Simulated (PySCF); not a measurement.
# Solver options tried on P (quartet), part 2 of 2

PySCF 2.14.0; each run moves one setting of the base script, with the edits that it forces.

## (5) Convergence threshold 0.001 hartree

Variant 3 changes convergence threshold: default → 0.001 hartree.

The input, input.py:

```python
from pyscf import gto, dft

mol = gto.M(
    atom='P 0 0 0',
    basis='3-21g',
    charge=0,
    spin=3,
    verbose=4,
)
mf = dft.UKS(mol, xc='tpss')
mf.conv_tol = 0.001
mf.kernel()
mf.analyze()
print('orbital energies (hartree):', [e[max(0, n-3):n+3].round(4) for e, n in zip(mf.mo_energy, mol.nelec)])
```

On the command line:

```
$ OMP_NUM_THREADS=1 python input.py
```

Standard output:

```text
[... 28 set-up lines left out, the same as in an earlier log ...]
SCF conv_tol = 0.001
[... 21 set-up lines left out, the same as in an earlier log ...]
Set gradient conv threshold to 0.0316228
[... 1 set-up line left out, the same as in an earlier log ...]
init E= -339.231093288971
[... the frontier-level lines of each cycle are left out ...]

cycle= 1 E= -339.55240190705  delta_E= -0.321  |g|= 0.048  |ddm|= 0.871
cycle= 2 E= -339.553736021093  delta_E= -0.00133  |g|= 0.0199  |ddm|= 0.118
cycle= 3 E= -339.553965703543  delta_E= -0.00023  |g|= 0.00128  |ddm|= 0.0392
Extra cycle  E= -339.553966848416  delta_E= -1.14e-06  |g|= 0.000591  |ddm|= 0.00367
converged SCF energy = -339.553966848416  <S^2> = 3.7504524  2S+1 = 4.0002262
**** SCF Summaries ****
Total Energy =                        -339.553966848416110
Nuclear Repulsion Energy =               0.000000000000000
One-electron Energy =                 -469.664635119545153
Two-electron Energy =                  130.110668271129043
Two-electron Coulomb Energy =          153.271862024682036
DFT Exchange-Correlation Energy =      -23.161193753553007
**** MO energy ****
                             alpha | beta                alpha | beta
MO #1   energy= -76.0850614988151  | -76.0735603000916  occ= 1 | 1
MO #2   energy= -6.35245752962804  | -6.34143777198831  occ= 1 | 1
MO #3   energy= -4.53375261252447  | -4.51847342096891  occ= 1 | 1
MO #4   energy= -4.53375261252446  | -4.51847342096891  occ= 1 | 1
MO #5   energy= -4.53375261252445  | -4.51847342096891  occ= 1 | 1
MO #6   energy= -0.550429059345809 | -0.433362095379033 occ= 1 | 1
MO #7   energy= -0.233635547071897 | -0.129403273563819 occ= 1 | 0
MO #8   energy= -0.233635547071895 | -0.129403273563816 occ= 1 | 0
MO #9   energy= -0.233635547071895 | -0.129403273563815 occ= 1 | 0
MO #10  energy= 0.336499263714956  | 0.399819906933699  occ= 0 | 0
MO #11  energy= 0.406374254269305  | 0.469105881750376  occ= 0 | 0
MO #12  energy= 0.406374254269314  | 0.469105881750383  occ= 0 | 0
MO #13  energy= 0.406374254269336  | 0.469105881750385  occ= 0 | 0

To work with the spin densities directly, `use mulliken_meta_spin()` only printing them here.

 ** Mulliken spin pop alpha/beta on meta-lowdin orthogonal AOs **
 ** Mulliken Spin Density (per AO)  **
spin_pop of  0 P 1s       -0.00000
spin_pop of  0 P 2s       -0.00021
spin_pop of  0 P 3s        0.00004
spin_pop of  0 P 4s        0.00017
spin_pop of  0 P 2px       0.00015
spin_pop of  0 P 2py       0.00015
spin_pop of  0 P 2pz       0.00015
spin_pop of  0 P 3px       0.99978
spin_pop of  0 P 3py       0.99978
spin_pop of  0 P 3pz       0.99978
spin_pop of  0 P 4px       0.00007
spin_pop of  0 P 4py       0.00007
spin_pop of  0 P 4pz       0.00007
 ** Mulliken Spin Density (per atom)  **
spin density of  0 P =      3.00000
 ** Mulliken pop alpha/beta on meta-lowdin orthogonal AOs **
 ** Mulliken pop       alpha | beta **
pop of  0 P 1s        1.00000 | 1.00000
pop of  0 P 2s        0.99949 | 0.99969
pop of  0 P 3s        0.99991 | 0.99988
pop of  0 P 4s        0.00060 | 0.00043
pop of  0 P 2px       0.99989 | 0.99973
pop of  0 P 2py       0.99989 | 0.99973
pop of  0 P 2pz       0.99989 | 0.99973
pop of  0 P 3px       0.99995 | 0.00017
pop of  0 P 3py       0.99995 | 0.00017
pop of  0 P 3pz       0.99995 | 0.00017
pop of  0 P 4px       0.00016 | 0.00009
pop of  0 P 4py       0.00016 | 0.00009
pop of  0 P 4pz       0.00016 | 0.00009
In total             9.00000 | 6.00000
 ** Mulliken atomic charges   ( Nelec_alpha | Nelec_beta ) **
charge of  0P =     -0.00000  (     9.00000      6.00000 )
Dipole moment(X, Y, Z, Debye): -0.00000, -0.00000, -0.00000
orbital energies (hartree): [array([-0.2336, -0.2336, -0.2336,  0.3365,  0.4064,  0.4064]), array([-4.5185, -4.5185, -0.4334, -0.1294, -0.1294, -0.1294])]
```

Run time: 1.4 s. Hardware: 1 thread of Intel Xeon Platinum 8259CL at 2.50GHz, shared host.

Outcome: E(SCF) = -339.553967 Eh (no change), 3 cycles, ⟨S²⟩ = 3.750.

## (6) Initial guess sap

Variant 4 changes initial guess: minao → sap.

The input, input.py:

```python
from pyscf import gto, dft

mol = gto.M(
    atom='P 0 0 0',
    basis='3-21g',
    charge=0,
    spin=3,
    verbose=4,
)
mf = dft.UKS(mol, xc='tpss')
mf.init_guess = 'sap'
mf.kernel()
mf.analyze()
print('orbital energies (hartree):', [e[max(0, n-3):n+3].round(4) for e, n in zip(mf.mo_energy, mol.nelec)])
```

On the command line:

```
$ OMP_NUM_THREADS=1 python input.py
```

Standard output:

```text
[... 21 set-up lines left out, the same as in an earlier log ...]
initial guess = sap
[... 28 set-up lines left out, the same as in an earlier log ...]
Set gradient conv threshold to 3.16228e-05
Initial guess from superposition of atomic potentials (doi:10.1021/acs.jctc.8b01089)
This is the Gaussian fit version as described in doi:10.1063/5.0004046.
Found SAP basis sapgrasplarge
[... 1 set-up line left out, the same as in an earlier log ...]
[... the frontier-level lines of each cycle are left out ...]
[... 2 set-up lines left out, the same as in an earlier log ...]
init E= -339.074279984319

cycle= 1 E= -339.505674598151  delta_E= -0.431  |g|= 0.238  |ddm|= 1.36
cycle= 2 E= -339.542979066304  delta_E= -0.0373  |g|= 0.133  |ddm|= 0.793
cycle= 3 E= -339.553949699772  delta_E= -0.011  |g|= 0.00446  |ddm|= 0.243
cycle= 4 E= -339.553967050271  delta_E= -1.74e-05  |g|= 0.000112  |ddm|= 0.0107
cycle= 5 E= -339.553967063196  delta_E= -1.29e-08  |g|= 4.49e-06  |ddm|= 0.000386
cycle= 6 E= -339.553967063202  delta_E= -5.68e-12  |g|= 9.27e-08  |ddm|= 5.78e-06
Extra cycle  E= -339.553967063202  delta_E= 5.68e-14  |g|= 1.17e-08  |ddm|= 1.78e-07
converged SCF energy = -339.553967063202  <S^2> = 3.7504581  2S+1 = 4.000229
**** SCF Summaries ****
Total Energy =                        -339.553967063201810
Nuclear Repulsion Energy =               0.000000000000000
One-electron Energy =                 -469.659156381114883
Two-electron Energy =                  130.105189317913073
Two-electron Coulomb Energy =          153.265913760959847
DFT Exchange-Correlation Energy =      -23.160724443046782
**** MO energy ****
                             alpha | beta                alpha | beta
MO #1   energy= -76.0836755502233  | -76.0721562940195  occ= 1 | 1
MO #2   energy= -6.35141995648019  | -6.34038080451963  occ= 1 | 1
MO #3   energy= -4.53269350064851  | -4.51738962228547  occ= 1 | 1
MO #4   energy= -4.53269350064646  | -4.5173896222487   occ= 1 | 1
MO #5   energy= -4.53269350064645  | -4.5173896222487   occ= 1 | 1
MO #6   energy= -0.55005001672789  | -0.432897983024457 occ= 1 | 1
MO #7   energy= -0.233303590226956 | -0.129035141715395 occ= 1 | 0
MO #8   energy= -0.233303590226953 | -0.129035141688267 occ= 1 | 0
MO #9   energy= -0.233303590225559 | -0.129035141688266 occ= 1 | 0
MO #10  energy= 0.336777921591276  | 0.4002098628526    occ= 0 | 0
MO #11  energy= 0.40666306767349   | 0.469525148113902  occ= 0 | 0
MO #12  energy= 0.406663067678966  | 0.469525148155866  occ= 0 | 0
MO #13  energy= 0.406663067678974  | 0.469525148155869  occ= 0 | 0

To work with the spin densities directly, `use mulliken_meta_spin()` only printing them here.

 ** Mulliken spin pop alpha/beta on meta-lowdin orthogonal AOs **
 ** Mulliken Spin Density (per AO)  **
spin_pop of  0 P 1s       -0.00000
spin_pop of  0 P 2s       -0.00021
spin_pop of  0 P 3s        0.00004
spin_pop of  0 P 4s        0.00017
spin_pop of  0 P 2px       0.00015
spin_pop of  0 P 2py       0.00015
spin_pop of  0 P 2pz       0.00015
spin_pop of  0 P 3px       0.99977
spin_pop of  0 P 3py       0.99977
spin_pop of  0 P 3pz       0.99977
spin_pop of  0 P 4px       0.00007
spin_pop of  0 P 4py       0.00007
spin_pop of  0 P 4pz       0.00007
 ** Mulliken Spin Density (per atom)  **
spin density of  0 P =      3.00000
 ** Mulliken pop alpha/beta on meta-lowdin orthogonal AOs **
 ** Mulliken pop       alpha | beta **
pop of  0 P 1s        1.00000 | 1.00000
pop of  0 P 2s        0.99949 | 0.99970
pop of  0 P 3s        0.99991 | 0.99987
pop of  0 P 4s        0.00060 | 0.00043
pop of  0 P 2px       0.99988 | 0.99973
pop of  0 P 2py       0.99988 | 0.99973
pop of  0 P 2pz       0.99988 | 0.99973
pop of  0 P 3px       0.99995 | 0.00017
pop of  0 P 3py       0.99995 | 0.00017
pop of  0 P 3pz       0.99995 | 0.00017
pop of  0 P 4px       0.00017 | 0.00009
pop of  0 P 4py       0.00017 | 0.00009
pop of  0 P 4pz       0.00017 | 0.00009
In total             9.00000 | 6.00000
 ** Mulliken atomic charges   ( Nelec_alpha | Nelec_beta ) **
charge of  0P =     -0.00000  (     9.00000      6.00000 )
Dipole moment(X, Y, Z, Debye):  0.00000, -0.00000, -0.00000
orbital energies (hartree): [array([-0.2333, -0.2333, -0.2333,  0.3368,  0.4067,  0.4067]), array([-4.5174, -4.5174, -0.4329, -0.129 , -0.129 , -0.129 ])]
```

It took 1.6 s on 1 thread of Intel Xeon Platinum 8259CL at 2.50GHz, shared host.

Outcome: E(SCF) = -339.553967 Eh (no change), 6 cycles, ⟨S²⟩ = 3.750.

## (7) Side by side

The summary covers parts 1 to 2.

| run | E(SCF) (hartree) | from base (eV) | cycles | gap, α spin (eV) |
| --- | --- | --- | --- | --- |
| base | -339.553967 | 0 | 6 | 15.51 |
| second-order solver on | -339.553967 | 0.0000 | 2 macro | 15.51 |
| convergence threshold 1e-16 hartree | -339.553967 | 0.0000 | 22 | 15.51 |
| convergence threshold 0.001 hartree | -339.553967 | 0.0000 | 3 | 15.51 |
| initial guess sap | -339.553967 | 0.0000 | 6 | 15.51 |

Wall time on 1 thread of Intel Xeon Platinum 8259CL at 2.50GHz, shared host, start-up included: base 1.6 s; second-order solver on 1.8 s; convergence threshold 1e-16 hartree 2.7 s; convergence threshold 0.001 hartree 1.4 s; initial guess sap 1.6 s.

Distance from each run's final energy (log10 hartree) by cycle:

| run | cycle 1 | cycle 2 | cycle 3 | cycle 5 | cycle 8 | cycle 12 |
| --- | --- | --- | --- | --- | --- | --- |
| base | -2.8 | -3.6 | -5.9 | < -11 | done | done |
| convergence threshold 1e-16 hartree | -2.8 | -3.6 | -5.9 | < -11 | < -11 | < -11 |
| convergence threshold 0.001 hartree | -2.8 | -3.6 | -5.9 | done | done | done |
| initial guess sap | -1.3 | -2.0 | -4.8 | < -11 | done | done |

**Reading.** No change of the SCF energy comes from second-order solver on or convergence threshold 1e-16 hartree or convergence threshold 0.001 hartree or initial guess sap.
